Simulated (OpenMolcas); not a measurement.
# V²⁺ among point charges: CASSCF levels and susceptibility, part 2 of 2

Aim: the splitting of the states of V²⁺ in the field of 6 point charges, its lowest levels with spin-orbit coupling and its magnetic susceptibility.

OpenMolcas 26.06; ANO-RCC-VDZP, DKH2, active space 3 electrons in 5 orbitals (3d), orbitals: per spin and parity. Surroundings: 6 point charges of -2.2 e arranged as a trigonal antiprism (D3d), 1.9 Å from the ion, with a polar angle of 60.2° against the regular 54.74°. The active orbitals were held to one l. The steps go on from the part before.

### 5 RASSI: spin-orbit coupling between the states

a.inp

```
&RASSI
NrOfJobIphs=2 10 40
1 2 3 4 5 6 7 8 9 10
1 2 3 4 5 6 7 8 9 10 11 12 13 14 15 16 17 18 19 20 21 22 23 24 25 26 27
28 29 30 31 32 33 34 35 36 37 38 39 40
IphNames
JOB001
JOB002
EJob
SpinOrbit
DIPRint=1.0
SOCoupling=1000.0
Subsets=2
Property=9
'ANGMOM' 1 'ANGMOM' 2 'ANGMOM' 3 'MLTPL  1' 1 'MLTPL  1' 2 'MLTPL  1' 3
'AMFI' 1 'AMFI' 2 'AMFI' 3
SOProperty=3
'ANGMOM' 1 'ANGMOM' 2 'ANGMOM' 3
```

On the command line:

```sh
$ OMP_NUM_THREADS=1 MOLCAS_MEM=1689 MOLCAS_PROJECT=a pymolcas a.inp > a.log
```

Output:

```text
SPIN-FREE ENERGIES:
  (Shifted by EMIN (a.u.) =       -954.8762732734)

 SF State       Relative EMIN(au)   Rel lowest level(eV)    D:o, cm**(-1)      L_eff

     1             0.0000000000        0.0000000000              0.0000         2.8
     2             0.0442303515        1.2035691783           9707.4401         2.9
     3             0.0555493579        1.5115750338          12191.6748         2.9
     4             0.0555493781        1.5115755829          12191.6793         2.9
    11             0.0617338539        1.6798637417          13549.0148         3.9
    12             0.0617338602        1.6798639148          13549.0162         3.9
    13             0.0657372274        1.7888010844          14427.6537         4.2
    14             0.0742165232        2.0195344795          16288.6441         3.6
    15             0.0742165281        2.0195346126          16288.6452         3.6
     5             0.0844683162        2.2984999787          18538.6526         2.7
     6             0.0844683507        2.2985009170          18538.6601         2.7
    16             0.0943686537        2.5679018841          20711.5255         3.3
    17             0.0943686761        2.5679024952          20711.5304         3.3
     7             0.0995196400        2.7080673634          21842.0363         1.2
    18             0.1045889255        2.8460096487          22954.6159         3.9
    19             0.1046471046        2.8475927832          22967.3847         3.9
    20             0.1046471151        2.8475930687          22967.3870         3.9
    21             0.1068969061        2.9088130015          23461.1591         4.2
     8             0.1079944930        2.9386798605          23702.0515         2.9
    22             0.1204128543        3.2766006874          26427.5668         3.6
    23             0.1305959542        3.5536969512          28662.4989         4.3
    24             0.1305959743        3.5536974989          28662.5033         4.3
    25             0.1314460535        3.5768293325          28849.0741         4.4
    26             0.1389347191        3.7806063037          30492.6463         3.7
    27             0.1389347275        3.7806065329          30492.6481         3.7
    28             0.1531364032        4.1670538146          33609.5556         3.6
    29             0.1545175169        4.2046358354          33912.6751         3.7
    30             0.1545175551        4.2046368743          33912.6835         3.7
    31             0.1652598187        4.4969487566          36270.3378         3.0
     9             0.1673468190        4.5537389276          36728.3814         1.6
    10             0.1673468830        4.5537406714          36728.3955         1.6
    32             0.1692992502        4.6068672889          37156.8905         3.1
    33             0.1692992958        4.6068685287          37156.9005         3.1
    34             0.1819051153        4.9498903530          39923.5581         2.5
    35             0.1935116851        5.2657212064          42470.9058         3.9
    36             0.1935116922        5.2657214003          42470.9073         3.9
    37             0.2013160288        5.4780882173          44183.7612         3.5
    38             0.2144128604        5.8344711593          47058.1835         4.0
    39             0.2144128638        5.8344712527          47058.1842         4.0
    40             0.2311045957        6.2886764175          50721.5960         3.5
Eigenvalues of complex Hamiltonian:
   -----------------------------------
  (Shifted by EMIN (a.u.) =       -954.8762732734)

 SO State       Relative EMIN(au)   Rel lowest level(eV)    D:o, cm**(-1)     J-value

     1            -0.0000361557        0.0000000000              0.0000         2.3
     2            -0.0000361557        0.0000000000              0.0000         2.3
     3            -0.0000258087        0.0002815568              2.2709         2.7
     4            -0.0000258087        0.0002815568              2.2709         2.7
     5             0.0442004352        1.2037389626           9708.8095         1.6
     6             0.0442004352        1.2037389626           9708.8095         1.6
     7             0.0442040452        1.2038371957           9709.6018         2.1
     8             0.0442040452        1.2038371957           9709.6018         2.1
     9             0.0552874415        1.5054317736          12142.1261         2.9
    10             0.0552874415        1.5054317736          12142.1261         2.9
    11             0.0554183552        1.5089941162          12170.8583         3.1
    12             0.0554183552        1.5089941162          12170.8583         3.1
    13             0.0555566256        1.5127566450          12201.2052         3.1
    14             0.0555566256        1.5127566450          12201.2052         3.1
    15             0.0557027157        1.5167319599          12233.2683         2.9
    16             0.0557027157        1.5167319599          12233.2683         2.9
    17             0.0614955879        1.6743640428          13504.6568         3.6
    18             0.0614955879        1.6743640428          13504.6568         3.6
    19             0.0620441237        1.6892904629          13625.0465         3.5
    20             0.0620441237        1.6892904629          13625.0465         3.5
    21             0.0657106674        1.7890621995          14429.7598         3.8
    22             0.0657106674        1.7890621995          14429.7598         3.8
    23             0.0741861158        2.0196908989          16289.9057         3.0
    24             0.0741861158        2.0196908989          16289.9057         3.0
    25             0.0741919041        2.0198484057          16291.1761         3.1
    26             0.0741919041        2.0198484057          16291.1761         3.1
    27             0.0839160497        2.2844558869          18425.3793         2.4
    28             0.0839160497        2.2844558869          18425.3793         2.4
    29             0.0842878621        2.2945734198          18506.9827         2.7
    30             0.0842878621        2.2945734198          18506.9827         2.7
    31             0.0846381179        2.3041043660          18583.8550         2.7
    32             0.0846381179        2.3041043660          18583.8550         2.7
    33             0.0849763709        2.3133086989          18658.0930         2.4
    34             0.0849763709        2.3133086989          18658.0930         2.4
    35             0.0943649577        2.5687851588          20718.6496         2.5
    36             0.0943649577        2.5687851588          20718.6496         2.5
    37             0.0944450895        2.5709656561          20736.2365         2.5
    38             0.0944450895        2.5709656561          20736.2365         2.5
    39             0.0994659530        2.7075903120          21838.1886         1.9
    40             0.0994659530        2.7075903120          21838.1886         1.9
    41             0.0994759806        2.7078631789          21840.3894         1.5
Weights of the five most important spin-orbit-free states for each spin-orbit state.

 SO State  Total energy (au)           Spin-free states, spin, and weights
 -------------------------------------------------------------------------------------------------------
    1        -0.000036       1 1.5  0.9994    2 1.5  0.0004    3 1.5  0.0001    4 1.5  0.0001   16 0.5  0.0000
    2        -0.000036       1 1.5  0.9994    2 1.5  0.0004    3 1.5  0.0001    4 1.5  0.0001   16 0.5  0.0000
    3        -0.000026       1 1.5  0.9996    3 1.5  0.0001    4 1.5  0.0001    2 1.5  0.0000   22 0.5  0.0000
    4        -0.000026       1 1.5  0.9996    3 1.5  0.0001    4 1.5  0.0001    2 1.5  0.0000   22 0.5  0.0000
    5         0.044200       2 1.5  0.9980   12 0.5  0.0005   11 0.5  0.0005    1 1.5  0.0004    8 1.5  0.0001
    6         0.044200       2 1.5  0.9980   12 0.5  0.0005   11 0.5  0.0005    1 1.5  0.0004    8 1.5  0.0001
    7         0.044204       2 1.5  0.9989   13 0.5  0.0003   11 0.5  0.0001   12 0.5  0.0001    3 1.5  0.0001
    8         0.044204       2 1.5  0.9989   13 0.5  0.0003   11 0.5  0.0001   12 0.5  0.0001    3 1.5  0.0001
    9         0.055287       3 1.5  0.4997    4 1.5  0.4997    1 1.5  0.0001    2 1.5  0.0001   18 0.5  0.0001
   10         0.055287       3 1.5  0.4997    4 1.5  0.4997    1 1.5  0.0001    2 1.5  0.0001   18 0.5  0.0001
   11         0.055418       3 1.5  0.4980    4 1.5  0.4979   11 0.5  0.0012   12 0.5  0.0012   14 0.5  0.0004
   12         0.055418       3 1.5  0.4980    4 1.5  0.4979   11 0.5  0.0012   12 0.5  0.0012   14 0.5  0.0004
```

These steps: 8.8 s of run time, 1 thread, shared host.

States without spin-orbit coupling:

```tsv
state	degeneracy	E (cm-1)	free-ion L (%)
4A2	1	0	F (95)
4A1	1	9707	F (100)
4E	2	12192	F (94)
2E	2	13549	G (47)
2A2	1	14428	H (47)
2E	2	16289	G (40)
4E	2	18539	F (81)
2E	2	20712	D (46)
4A2	1	21842	P (94)
2A1	1	22955	G (44)
2E	2	22967	H (47)
2A1	1	23461	G (56)
4A2	1	23702	F (99)
2A1	1	26428	G (78)
2E	2	28663	H (55)
2A2	1	28849	H (75)
2E	2	30493	H (35)
2A2	1	33610	H (33)
2E	2	33913	H (45)
2A2	1	36270	P (41)
4E	2	36728	P (75)
2E	2	37157	F (45)
2A1	1	39924	D (61)
2E	2	42471	H (41)
```

With spin-orbit coupling:

```tsv
E (cm-1)	Degeneracy	Label	2S+1	g
0.0	2	E3/2	4	0.00 0.00 5.84
2.3	2	E1/2	4	1.95 3.94 3.94
9709	2	E3/2	4	0.00 0.00 6.06
9710	2	E1/2	4	2.02 3.96 3.96
12142	2	E1/2	4	0.19 0.19 4.70
12171	2	E1/2	4	0.18 0.18 0.81
12201	2	E3/2	4	0.00 0.00 3.23
12233	2	E1/2	4	0.00 0.00 7.10
13505	2	E3/2	2	0.00 0.00 0.12
13625	2	E1/2	2	0.40 0.40 3.73
14430	2	E1/2	2	1.87 2.40 2.40
16290	2	E3/2	2	0.00 0.00 3.72
16291	2	E1/2	2	0.03 0.03 0.30
18425	2	E1/2	4	0.00 0.00 3.57
18507	2	E3/2	4	0.00 0.00 0.44
18584	2	E1/2	4	0.48 0.48 4.37
18658	2	E1/2	4	0.57 0.57 8.39
20719	2	E3/2	2	0.00 0.00 2.26
20736	2	E1/2	2	0.15 0.15 1.62
21838	2	E1/2	4	1.99 3.98 3.98
21840	2	E3/2	4	0.00 0.00 5.96
22965	2	E3/2	2	0.00 0.00 2.40
22968	2	E1/2	2	0.42 2.05 2.05
22987	2	E1/2	2	0.23 0.40 0.40
```

The table of states holds 24 of 33 computed; the rest, higher up, is left out. Principal g values are given for doublets only; a zero marks a field direction without first-order Zeeman splitting.

Powder χT (cm³ K/mol): 1.67 at 2 K, 1.78 at 5 K, 1.80 at 10 K, 1.81 at 20 K, 1.82 at 50 K, 1.82 at 100 K, 1.83 at 150 K, 1.84 at 200 K, 1.85 at 250 K, 1.86 at 300 K.

Orbitals of the lowest block (energies include the constant potential of the surroundings):

```tsv
shell	space	energy (hartree)	mean occupation	⟨r²⟩ (bohr²)
1s	inactive	-199.8886	2.000	0.00589
2s	inactive	-21.1796	2.000	0.111
2p	inactive	-17.0877	6.000	0.0916
3s	inactive	-0.2222	2.000	1.04
3p	inactive	0.9757	6.000	1.21
3d	RAS2		3.000	2.65
```

### 6 Outcome

The summary covers parts 1 to 2.

```
                                            quantity                              value
                                              method                             CASSCF
                              spin-free ground state    4A2, 1-fold in its orbital part
first state of the same spin within the active space                   4A1 at 9710 cm⁻¹
                                        lowest level  2-fold E3/2, g = 0.00, 0.00, 5.84
                                          next level                           2.3 cm⁻¹
                                         χT at 300 K                     1.86 cm³ K/mol
                           effective moment at 300 K                            3.86 μB
```

In words: The spin-free ground state (4A2) comes to 95 % from free-ion F terms and keeps the highest spin of the shell. χT at 300 K is 1.86, against 1.88 cm³ K/mol for the spin alone; near agreement at one temperature doesn't show that the orbital moment is quenched. The field of point charges can differ much from that of real complexes. Point charges carry no covalency, so the field is a model and not that of real ligands.

The OpenMolcas run behind this took 8.8 s of wall time on one thread (processor not recorded).
